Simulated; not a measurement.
**TaPtSe3: a trial structure relaxed**

Where does this trial cell of TaPtSe3 go when cell and atoms are let free?

Computed with an electronic-structure code (DFT PBE, scalar-relativistic, plane waves, PAW, unless a step's input says otherwise).

### 1 The system as given

The structure is cubic, space group Pm-3m (No. 221). The conventional cell has a = 5.135 Å, b = 5.135 Å, c = 5.135 Å, α = 90.00°, β = 90.00°, γ = 90.00°. Ta (site symmetry m-3m) is surrounded by 6 Se at 2.57 Å. Pt (site symmetry m-3m) has 12 Se at 3.63 Å as nearest neighbours. Around Se (site symmetry 4/mmm) lie 2 Ta at 2.57 Å and 4 Pt at 3.63 Å.

Coordinates:

```
CELL_PARAMETERS angstrom
5.13503 0.00000 0.00000
0.00000 5.13503 0.00000
0.00000 0.00000 5.13503
ATOMIC_POSITIONS crystal
Ta 0.50000 0.50000 0.50000
Pt 0.00000 0.00000 0.00000
Se 0.50000 0.50000 0.00000
Se 0.50000 0.00000 0.50000
Se 0.00000 0.50000 0.50000
```

A structure generator made this guess: species swapped into a database cell of Pr3AlC (Pm-3m, No. 221), with Se on the Pr sites, Pt on the Al sites and Ta on the C sites. Its size is a rough estimate.

### 2 A first look at the guess

input.yaml

```yaml
crystal:
  lattice:
    - [5.1350257, 0.0, 0.0]
    - [0.0, 5.1350257, 0.0]
    - [0.0, 0.0, 5.1350257]
  atoms:
    - { symbol: Ta, position: [0.5, 0.5, 0.5] }
    - { symbol: Pt, position: [0.0, 0.0, 0.0] }
    - { symbol: Se, position: [0.5, 0.5, 0.0] }
    - { symbol: Se, position: [0.5, 0.0, 0.5] }
    - { symbol: Se, position: [0.0, 0.5, 0.5] }
basis:
  ecutwfc: 420
kpoints:
  mp_grid: { grid: [4, 4, 4] }
hamiltonian:
  xc: pbe
scf:
  occupations: { method: gaussian, width: 0.1 }
  lower_state_search: "off"
output:
  forces: true
  stress: true
  eigenvalues: true
```

On the command line:

```bash
dft run input.yaml --threads 1 --pin off --max-ram 2048MiB --backend cpu --events-out ev --progress --plain --runs-dir out
```

Standard output (excerpt; [...] marks lines left out):

```text
Warning: RAYON_NUM_THREADS=1 ignored (pool sized by the plan → 1); use --threads N
[...]
Pseudopotentials: kind: paw
Pseudopotential: Ta, paw, valence charge 13, recommended cutoff 420 eV (normal), Ta.paw
Pseudopotential: Pt, paw, valence charge 18, recommended cutoff 420 eV (normal), Pt.paw
Pseudopotential: Se, paw, valence charge 16, recommended cutoff 420 eV (normal), Se.paw
Functional definition: PBE
[...]
Crystal: 5 atoms, lattice volume = 135.403 Å³
Basis set: ecut = 420 eV, 2601 PW (Γ), exchange–correlation on 72×72×72 points (8 copies of the dense FFT grid, shifted against one another)
Bands: 48, of which v1, the nominal top of the filled ones, is band 40 counted from 1 (39 counted from 0)
Symmetry: 48 space group operations
Space group: Pm-3m (ITA 221), of the structure as read, at distance tolerance 5.1e-5 Å
k-points: 10 of 64
[...]
SCF iter   1: F=—  HF=-38859.715730 eV  |F-HF|=—  |Δ(HF+E_count)|=         —  Δρ=5.16e-3  dr2=1.29e-1  ethr=1.77e-3  ⟨swp⟩=6.1  Hψ=1694  notcnv=0
[...]
SCF iter   9: F=-38859.700425 eV  HF=-38859.700425 eV  |F-HF|=1.53e-9  |Δ(HF+E_count)|=   2.60e-8  Δρ=1.33e-6  dr2=3.32e-9  ethr=1.27e-10  ⟨swp⟩=8.0  Hψ=1680  notcnv=0
[...]
SCF converged after 9 iterations
Free energy (F): -38859.700425 eV
[...]
E sigma→0 (E₀):  -38859.671560 eV
Entropy (-TS):   -0.057730 eV (-11.546 meV/atom)
Fermi energy:    8.295991 eV
[...]
--- Forces (eV/Å), atoms counted from 1 ---
  atom   1  Ta     0.00000000    -0.00000000    -0.00000000
  atom   2  Pt    -0.00000000     0.00000000     0.00000000
  atom   3  Se     0.00000000    -0.00000000     0.00000000
  atom   4  Se    -0.00000000    -0.00000000     0.00000000
  atom   5  Se     0.00000000     0.00000000    -0.00000000
[...]
--- Stress (GPa, compression-positive) ---
       -6.104754       0.000000       0.000000
        0.000000      -6.104754       0.000000
        0.000000       0.000000      -6.104754
  P = ⅓ Tr σ = -6.1048 GPa (-61.048 kbar)
--- Band table (eV; the first three rows and the last of 10) ---
[...]
```

Wall time 4 s (1 thread of Arm Neoverse V2, shared host); peak memory 0.4 GiB.

From the probe: pressure -6.1 GPa, largest force 0.00 eV/Å, gap on this mesh none (metal). A cheap, loose relaxation comes first.

### 3 Spin check on a coarse mesh

Edit input.yaml of step 2 so:

```diff
@@ -6,4 +6,4 @@
   atoms:
-    - { symbol: Ta, position: [0.5, 0.5, 0.5] }
-    - { symbol: Pt, position: [0.0, 0.0, 0.0] }
+    - { symbol: Ta, position: [0.5, 0.5, 0.5], spin: 1.0 }
+    - { symbol: Pt, position: [0.0, 0.0, 0.0], spin: 1.0 }
     - { symbol: Se, position: [0.5, 0.5, 0.0] }
@@ -24 +24,4 @@
   eigenvalues: true
+  populations: true
+magnetization:
+  spin_polarized: true
```

On the command line:

```bash
dft run input.yaml --threads 1 --pin off --max-ram 2048MiB --backend cpu --events-out ev --progress --plain --runs-dir out
```

Standard output (excerpt; [...] marks lines left out):

```text
[...]
SCF converged after 16 iterations
Magnetization: 1.1604 μB (40.0802 up, 38.9198 down)
Absolute magnetization: 1.2557 μB (∫|ρ↑−ρ↓|, with the PAW one-centre terms)
Spin contamination: 0.0088 ħ² per cell (⟨S²⟩ above its minimum at these occupations)
Per-site moments (μB) at R_I (Å): [(-0.03331407680471269, 1.059099050625), (0.632841660687459, 1.4977922412903442), (0.12698210489107556, 1.059099050625), (0.1269821048910756, 1.059099050625), (0.1269821048910759, 1.059099050625)]
Free energy (F): -38859.715049 eV
[...]
E sigma→0 (E₀):  -38859.701845 eV
Entropy (-TS):   -0.026408 eV (-5.282 meV/atom)
Fermi energy:    8.299639 eV
[...]
--- Forces (eV/Å), atoms counted from 1 ---
  atom   1  Ta     0.00000000     0.00000000     0.00000000
  atom   2  Pt    -0.00000000     0.00000000    -0.00000000
  atom   3  Se     0.00000000    -0.00000000    -0.00000000
  atom   4  Se    -0.00000000    -0.00000000     0.00000000
  atom   5  Se     0.00000000     0.00000000     0.00000000
[...]
--- Stress (GPa, compression-positive) ---
       -6.027410       0.000000       0.000000
        0.000000      -6.027410       0.000000
       -0.000000       0.000000      -6.027410
  P = ⅓ Tr σ = -6.0274 GPa (-60.274 kbar)
--- Band table (eV; the first three rows and the last of 20) ---
[...]
--- Löwdin populations: 5 sites ---
  site symbol       q [e]    m [muB]
     0     Ta     12.4146    -0.0663
     1     Pt     17.8468     0.6332
     2     Se     16.1869     0.1983
     3     Se     16.1869     0.1983
     4     Se     16.1869     0.1983
  spilling = 0.002253 (of n_electrons = 79.000000)
```

Wall time 15 s (1 thread of Arm Neoverse V2, shared host); peak memory 0.46 GiB.

Site by site:

```
atom  moment in the atom's sphere (μB)  Löwdin electrons
 Ta1                             -0.03             12.41
 Pt2                              0.63             17.85
 Se3                              0.13             16.19
 Se4                              0.13             16.19
 Se5                              0.13             16.19
```

The Löwdin counts miss 0.18 of the 79 electrons, which the atomic orbitals do not span, so they are no charges.

The same cell is solved with trial moments on Pt and Ta. The largest site moment that stays is 0.63 μB and the cell's total 1.16 μB. The workflow keeps spin only above 0.25 μB on a site, so spin is kept from here on.

### 4 A loose first relaxation

Edit input.yaml of step 3 so:

```diff
@@ -27 +27,6 @@
   spin_polarized: true
+relax:
+  adjacent_minimum: "off"
+  f_tol: 0.04
+  max_steps: 70
+  cell: { stress_tol: 0.4 }
```

On the command line:

```bash
dft run input.yaml --threads 1 --pin off --max-ram 2048MiB --backend cpu --events-out ev --progress --plain --runs-dir out
```

Standard output:

```text
Warning: RAYON_NUM_THREADS=1 ignored (pool sized by the plan → 1); use --threads N
Engine: dft, aarch64-unknown-linux-gnu
Pseudopotentials: kind: paw
Pseudopotential: Ta, paw, valence charge 13, recommended cutoff 420 eV (normal), Ta.paw
Pseudopotential: Pt, paw, valence charge 18, recommended cutoff 420 eV (normal), Pt.paw
Pseudopotential: Se, paw, valence charge 16, recommended cutoff 420 eV (normal), Se.paw
Functional definition: PBE
  parameter kappa = 0.804
  parameter beta = 0.06672455060314922
  exchange = pbe_x(kappa = kappa, mu = beta*pi^2/3)
  correlation = pbe_c(beta = beta)
Crystal: 5 atoms, lattice volume = 135.403 Å³
Basis set: ecut = 420 eV, 2601 PW (Γ), exchange–correlation on 72×72×72 points (8 copies of the dense FFT grid, shifted against one another)
Bands: 49, of which v1, the nominal top of the filled ones, is band 40 counted from 1 (39 counted from 0)
Symmetry: 48 space group operations
Space group: Pm-3m (ITA 221), of the structure as read, at distance tolerance 5.1e-5 Å
Magnetic group: BNS 221.92 (UNI 1594), of the structure as read, at distance tolerance 5.1e-5 Å
k-points: 10 of 64
Non-local potential: Ta, projectors of the file, l = 0: 3, l = 1: 2, l = 2: 2, l = 3: 1
Non-local potential: Pt, projectors of the file, l = 0: 3, l = 1: 2, l = 2: 2, l = 3: 1
Non-local potential: Se, projectors of the file, l = 0: 2, l = 1: 2, l = 2: 3, l = 3: 1
PAW form: soft (Blöchl's): semilocal exchange-correlation on the pseudo side does not see the compensation charge
PAW one-centre angular grid: Ta, 590 points (default); XC on 64 Gauss nodes
PAW one-centre angular grid: Pt, 590 points (default); XC on 64 Gauss nodes
PAW one-centre angular grid: Se, 590 points (default); XC on 64 Gauss nodes
Initial density: superposition of atomic densities (chi_scale 0.1, normalization cell, long waves kept (reshape's long-wave potential 0.01 eV rms))
Starting moments: Σ|m| = 2 μB on 2 of 5 sites
Initial wavefunctions: pseudopotential atomic-orbital guess
Functional: x = pbe(κ = 0.804, μ = 0.2195149727645171), c = pbe(β = 0.06672455060314922)
SCF iter   1: F=—  HF=-38864.104794 eV  |F-HF|=—  |Δ(HF+E_count)|=         —  Δρ=1.14e-1 (↑6.77e-2 ↓1.14e-1)  dr2=1.47e2  dr2_m=8.59e-1  M=3.297 μB ∫|m|=3.317 μB  β_m=0.30  ethr=3.10e-3  ⟨swp⟩=6.2  Hψ=3456  notcnv=0
preconditioner: auto → Kerker (q_TF=auto, 2.494 Å⁻¹)  [metal: Δε(μ)=0.001 eV  Ē_g=7.103 eV  σ=0.100 eV  W_gap=0.01  n_scr=32 (ndim 8)  ℏωp=18.3 eV  f_vac=0.025  D(μ)=14.47/eV (n_scr^D=178)]
spin=Collinear: Kerker preconditioning applied to the charge; magnetization (m = ρ↑ − ρ↓) channel mixes plain (no charge-response kernel on spin).
SCF iter   2: F=—  HF=-38861.598010 eV  |F-HF|=—  |Δ(HF+E_count)|=    2.51e0  Δρ=5.77e-2 (↑2.58e-2 ↓5.77e-2)  dr2=1.19e1  dr2_m=9.18e-1  M=0.460 μB ∫|m|=0.469 μB  β_m=0.30  ethr=3.10e-3  ⟨swp⟩=3.1  Hψ=2204  notcnv=0  defer=27
SCF iter   3: F=—  HF=-38860.351298 eV  |F-HF|=—  |Δ(HF+E_count)|=    1.25e0  Δρ=3.66e-2 (↑1.68e-2 ↓3.66e-2)  dr2=4.79e0  dr2_m=3.69e-1  M=0.758 μB ∫|m|=0.766 μB  β_m=0.30  ethr=3.10e-3  ⟨swp⟩=2.0  Hψ=1413  notcnv=0  defer=64
SCF iter   4: F=—  HF=-38860.479882 eV  |F-HF|=—  |Δ(HF+E_count)|=   1.29e-1  Δρ=4.30e-2 (↑2.03e-2 ↓4.30e-2)  dr2=1.34e1  dr2_m=2.26e-1  M=1.862 μB ∫|m|=1.873 μB  β_m=0.30  ethr=3.10e-3  ⟨swp⟩=2.6  Hψ=2013  notcnv=0  defer=68
SCF iter   5: F=—  HF=-38859.706191 eV  |F-HF|=—  |Δ(HF+E_count)|=   7.74e-1  Δρ=8.77e-3 (↑8.77e-3 ↓6.22e-3)  dr2=2.34e-1  dr2_m=4.61e-2  M=1.348 μB ∫|m|=1.361 μB  β_m=0.30  ethr=3.10e-3  ⟨swp⟩=2.2  Hψ=1386  notcnv=0  defer=50
SCF iter   6: F=—  HF=-38859.685689 eV  |F-HF|=—  |Δ(HF+E_count)|=   2.05e-2  Δρ=6.25e-3 (↑6.25e-3 ↓5.12e-3)  dr2=3.01e-2  dr2_m=3.73e-2  M=1.281 μB ∫|m|=1.296 μB  β_m=0.30  ethr=2.96e-4  ⟨swp⟩=2.0  Hψ=1222  notcnv=0  defer=58
Mixer restart at iter 6: flushing history
spin-set hold released at iteration 6 (site moments contracting): the magnetisation degrees of freedom join the quasi-Newton model from the next iteration; the mixer history was flushed
SCF iter   7: F=—  HF=-38859.693168 eV  |F-HF|=—  |Δ(HF+E_count)|=   7.48e-3  Δρ=5.06e-3 (↑4.73e-3 ↓5.06e-3)  dr2=4.57e-3  dr2_m=2.88e-2  M=1.232 μB ∫|m|=1.249 μB  β_m=0.65  ethr=3.81e-5  ⟨swp⟩=1.9  Hψ=948  notcnv=0  defer=58
SCF iter   8: F=—  HF=-38859.707714 eV  |F-HF|=—  |Δ(HF+E_count)|=   1.45e-2  Δρ=2.33e-3 (↑2.33e-3 ↓2.17e-3)  dr2=2.25e-3  dr2_m=5.92e-3  M=1.194 μB ∫|m|=1.214 μB  β_m=0.82  ethr=5.78e-6  ⟨swp⟩=2.0  Hψ=1245  notcnv=0  defer=58
SCF iter   9: F=—  HF=-38859.714494 eV  |F-HF|=—  |Δ(HF+E_count)|=   6.78e-3  Δρ=4.95e-4 (↑2.77e-4 ↓4.95e-4)  dr2=5.35e-4  dr2_m=1.55e-4  M=1.151 μB ∫|m|=1.227 μB  β_m=0.91  ethr=2.85e-6  ⟨swp⟩=2.2  Hψ=1303  notcnv=0  defer=58
SCF iter  10: F=—  HF=-38859.715034 eV  |F-HF|=—  |Δ(HF+E_count)|=   5.40e-4  Δρ=2.60e-4 (↑2.60e-4 ↓2.35e-4)  dr2=3.15e-4  dr2_m=3.81e-5  M=1.151 μB ∫|m|=1.254 μB  β_m=0.83  ethr=6.77e-7  ⟨swp⟩=2.5  Hψ=1625  notcnv=0  defer=58
SCF iter  11: F=—  HF=-38859.715059 eV  |F-HF|=—  |Δ(HF+E_count)|=   2.50e-5  Δρ=9.84e-5 (↑9.84e-5 ↓9.46e-5)  dr2=1.74e-5  dr2_m=9.54e-6  M=1.153 μB ∫|m|=1.265 μB  β_m=0.91  ethr=3.99e-7  ⟨swp⟩=2.4  Hψ=1594  notcnv=0  defer=58
SCF iter  12: F=—  HF=-38859.715048 eV  |F-HF|=—  |Δ(HF+E_count)|=   1.16e-5  Δρ=5.58e-5 (↑2.10e-5 ↓5.58e-5)  dr2=1.01e-5  dr2_m=1.24e-6  M=1.159 μB ∫|m|=1.276 μB  β_m=0.93  ethr=2.20e-8  ⟨swp⟩=2.0  Hψ=1571  notcnv=0  defer=58
SCF iter  13: F=—  HF=-38859.715048 eV  |F-HF|=—  |Δ(HF+E_count)|=   5.90e-7  Δρ=1.73e-5 (↑1.02e-5 ↓1.73e-5)  dr2=8.22e-7  dr2_m=1.52e-7  M=1.160 μB ∫|m|=1.278 μB  β_m=0.92  ethr=1.28e-8  ⟨swp⟩=2.0  Hψ=1554  notcnv=0  defer=58
iter 14 did not close the SCF: its close was put off for a magnetic moment that had not settled (scf_convergence_deferred on its scf_iter line)
SCF iter  14: F=-38859.715049 eV  HF=-38859.715048 eV  |F-HF|=4.74e-8  |Δ(HF+E_count)|=   2.53e-7  Δρ=3.20e-6 (↑3.20e-6 ↓2.92e-6)  dr2=4.00e-8  dr2_m=5.89e-9  M=1.160 μB ∫|m|=1.278 μB  β_m=0.96  ethr=1.27e-10  ⟨swp⟩=8.2  Hψ=4367  notcnv=0
iter 15 did not close the SCF: its close was put off for a magnetic moment that had not settled (scf_convergence_deferred on its scf_iter line)
SCF iter  15: F=-38859.715049 eV  HF=-38859.715049 eV  |F-HF|=5.55e-9  |Δ(HF+E_count)|=   6.55e-8  Δρ=1.87e-6 (↑1.87e-6 ↓1.38e-6)  dr2=1.69e-8  dr2_m=1.56e-9  M=1.160 μB ∫|m|=1.278 μB  β_m=0.98  ethr=5.07e-11  ⟨swp⟩=2.1  Hψ=2812  notcnv=0
SCF iter  16: F=-38859.715049 eV  HF=-38859.715049 eV  |F-HF|=3.35e-10  |Δ(HF+E_count)|=   8.63e-9  Δρ=4.90e-7 (↑3.75e-7 ↓4.90e-7)  dr2=2.06e-10  dr2_m=2.09e-10  M=1.160 μB ∫|m|=1.278 μB  ethr=2.14e-11  ⟨swp⟩=2.0  Hψ=2497  notcnv=0
SCF 1 converged in 16 iterations: F = -38859.715049 eV  dr2 = 2.06e-10
relax step   1: F+E_penalty+E_count = -38859.71504857 eV  Δ(F+E_penalty+E_count) = +0.000e0 eV  max|allowed force component| = 2.916e-28 eV/Å  Δτ_max = 0.0000 Å  P = -6.027 GPa  Ω = 135.403 Å³  (16 SCF iters, dr2 threshold 1.00e-7 eV, accepted)
[... 23 lines left out ...]
relax step   2: F+E_penalty+E_count = -38859.93494522 eV  Δ(F+E_penalty+E_count) = -2.199e-1 eV  max|allowed force component| = 6.889e-30 eV/Å  Δτ_max = 0.0000 Å  P = +2.986 GPa  Ω = 118.622 Å³  energy of the carried Pulay correction = +2.327e-3 eV  (12 SCF iters, dr2 threshold 5.00e-7 eV, accepted)
[... 19 lines left out ...]
relax step   3: F+E_penalty+E_count = -38859.97168344 eV  Δ(F+E_penalty+E_count) = -3.674e-2 eV  max|allowed force component| = 1.576e-29 eV/Å  Δτ_max = 0.0000 Å  P = -0.482 GPa  Ω = 123.700 Å³  energy of the carried Pulay correction = +1.591e-3 eV  (11 SCF iters, dr2 threshold 5.00e-7 eV, accepted)
[... 16 lines left out ...]
relax step   4: F+E_penalty+E_count = -38859.97296932 eV  Δ(F+E_penalty+E_count) = -1.286e-3 eV  max|allowed force component| = 1.880e-29 eV/Å  Δτ_max = 0.0000 Å  P = -0.021 GPa  Ω = 122.952 Å³  energy of the carried Pulay correction = +1.698e-3 eV  (9 SCF iters, dr2 threshold 5.00e-7 eV, accepted)
[... 10 lines left out ...]
relax step   5: F+E_penalty+E_count = -38859.97129785 eV  Δ(F+E_penalty+E_count) = +1.671e-3 eV  max|allowed force component| = 1.778e-29 eV/Å  Δτ_max = 0.0000 Å  P = -0.023 GPa  Ω = 122.952 Å³  stress off target by 2.33e-2 GPa  SCF on the basis re-selected at this cell (its energy is not comparable with the rows above)  (5 SCF iters)
basis re-selected at this cell: Δ(F+E_penalty+E_count) = +1.671e-3 eV, ΔP = -0.002 GPa vs the last step (what re-selecting the basis moved, of the pressure what is left beyond the Pulay correction that the steps carried, after the strain that the cell walked since its last selection, with what the two solves' SCF thresholds leave and, on support functions, any second-order correction that the steps lacked; it is no measure of the basis error at this ecutwfc). This SCF's stress stands 2.33e-2 GPa from its target on what of the cell is left free (relax.cell.stress_tol is 4.00e-1 GPa) and its largest allowed force component is 1.78e-29 eV/Å (relax.f_tol is 4.00e-2 eV/Å): within both
SCF converged after 5 iterations
Magnetization: 0.9311 μB (39.9655 up, 39.0345 down)
Absolute magnetization: 1.0015 μB (∫|ρ↑−ρ↓|, with the PAW one-centre terms)
Spin contamination: 0.0048 ħ² per cell (⟨S²⟩ above its minimum at these occupations)
Per-site moments (μB) at R_I (Å): [(-0.023700389579766, 1.0255874457439766), (0.4843381477207704, 1.4503996751707124), (0.10365123193194435, 1.0255874457439766), (0.10365123193194417, 1.0255874457439766), (0.10365123193194448, 1.0255874457439766)]
Free energy (F): -38859.971298 eV
Harris-Foulkes:  -38859.971298 eV  (|F-HF|=6.26e-10)
Internal energy: -38859.941814 eV  (E = F + TS)
E sigma→0 (E₀):  -38859.956556 eV
Entropy (-TS):   -0.029484 eV (-5.897 meV/atom)
Fermi energy:    9.710512 eV
--- Per-component energies (eV) ---
  E_band       = -1648.042105
  E_kinetic    = 1357.518113
  E_local      = -10354.275832  (includes V_loc(G=0)·N_el)
  E_nonlocal   = -1567.966591
  E_hartree    = 4728.341622
  E_xc         = -787.281409
  E_vxc        = -793.695549  (∫ρ·V_xc dr)
  E_paw        = -23586.125136  (= ΣΔE_a)
  E_vpaw       = 253.691776  (= ΣTr[D̂ρ^β])
  E_aug_tail   = -0.001522  (compensation charges beyond the density's cutoff)
  E_ewald      = -8650.151059
  E_smearing   = -0.029484  (= −TS)
  E_closure    = 0.000000  (closes the sum)
  Σ components = -38859.971298   (vs F -38859.971298, Δ=0.00e0)
--- Forces (eV/Å), atoms counted from 1 ---
  atom   1  Ta    -0.00000000    -0.00000000     0.00000000
  atom   2  Pt    -0.00000000     0.00000000    -0.00000000
  atom   3  Se    -0.00000000     0.00000000     0.00000000
  atom   4  Se     0.00000000    -0.00000000     0.00000000
  atom   5  Se     0.00000000    -0.00000000    -0.00000000
  max |Σ_I F_I| component: 2.16e-29 eV/Å
--- Stress (GPa, compression-positive) ---
       -0.023323       0.000000      -0.000000
        0.000000      -0.023323       0.000000
       -0.000000       0.000000      -0.023323
  P = ⅓ Tr σ = -0.0233 GPa (-0.233 kbar)
--- Band table (eV; the first three rows and the last of 20) ---
  k-point 0 ↑: bands = ["-86.6924", "-58.9207", "-41.0200", "-41.0200", "-41.0200", "-38.0264", "-38.0264", "-38.0251", "-38.0249", "-38.0249", "-38.0249", "-37.9890", "-37.9890", "-37.9881", "-37.9843", "-37.9843", "-37.9843", "-37.9814", "-37.9814", "-37.9814", "-25.4752", "-25.4752", "-25.4752", "-4.4374", "-3.0229", "-3.0229", "5.6635", "5.6635", "5.6635", "8.4214", "8.4214", "8.4214", "8.4388", "8.4388", "8.4388", "8.5241", "8.5241", "8.9467", "9.1192", "9.1192", "9.1192", "9.4914", "9.4914", "9.4914", "11.6913", "11.6913", "13.7360", "16.6229", "16.6229"]
[... 3 lines left out ...]
--- Relaxed structure (4 steps of the walk, 4 accepted, 1 SCFs on fresh bases) ---
  F+E_penalty+E_count = -38859.97129785 eV   max|allowed force component| = 1.778e-29 eV/Å   (the final SCF, on the basis selected at the relaxed cell)
  cell:  # Å, volume = 122.9522 Å³
    - [4.972545191485947, -1.1555579666323415e-33, -1.925929944387236e-33]
    - [-1.1555579666323415e-33, 4.972545191485947, -1.925929944387236e-34]
    - [-6.4197664812907865e-34, -6.419766481290786e-35, 4.972545191485947]
  atoms:
    - { symbol: Ta, position: [0.5, 0.5, 0.5] }
    - { symbol: Pt, position: [3.900598086905899e-34, 4.300659429151345e-34, -1.400214697863417e-34] }
    - { symbol: Se, position: [0.5, 0.5, 3.6005520802197273e-34] }
    - { symbol: Se, position: [0.5, 4.800736106959655e-34, 0.5] }
    - { symbol: Se, position: [1.5402361676496108e-33, 0.5, 0.5] }
--- Löwdin populations: 5 sites ---
  site symbol       q [e]    m [muB]
     0     Ta     12.5254    -0.0500
     1     Pt     17.8898     0.4755
     2     Se     16.1305     0.1689
     3     Se     16.1305     0.1689
     4     Se     16.1305     0.1689
  spilling = 0.002449 (of n_electrons = 79.000000)
```

Wall time 55 s (1 thread of Arm Neoverse V2, shared host); peak memory 0.48 GiB.

The steps of the relaxation:

```csv
step,energy from step 1 (eV/cell),largest force component (eV/Å),pressure (GPa),volume (Å³)
1,0.0000,0.0000,-6.03,135.40
2,-0.2199,0.0000,2.99,118.62
3,-0.2566,0.0000,-0.48,123.70
4,-0.2579,0.0000,-0.02,122.95
5,-0.2562,0.0000,-0.02,122.95
```

Step 1 is the start. Step 5 repeats the geometry before it on a plane-wave basis chosen anew for that cell, so its energy need not be comparable with the rows above.

|  | before | after | change |
| --- | --- | --- | --- |
| a (Å) | 5.135 | 4.973 | -3.2 % |
| b (Å) | 5.135 | 4.973 | -3.2 % |
| c (Å) | 5.135 | 4.973 | -3.2 % |
| volume (Å³/atom) | 27.08 | 24.59 | -9.2 % |
| shortest distance (Å) | 2.568 | 2.486 | -3.2 % |
| space group (0.01 Å) | Pm-3m | Pm-3m | same |

The run keeps the 48 symmetry operations of the start, so it could not have lowered the symmetry.

By site:

```csv
atom,moment in the atom's sphere (μB),Löwdin electrons
Ta1,-0.02,12.53
Pt2,0.48,17.89
Se3,0.10,16.13
Se4,0.10,16.13
Se5,0.10,16.13
```

The Löwdin counts miss 0.19 of the 79 electrons, which the atomic orbitals do not span, so they are no charges.

(Part 1 of 2 ends here.)
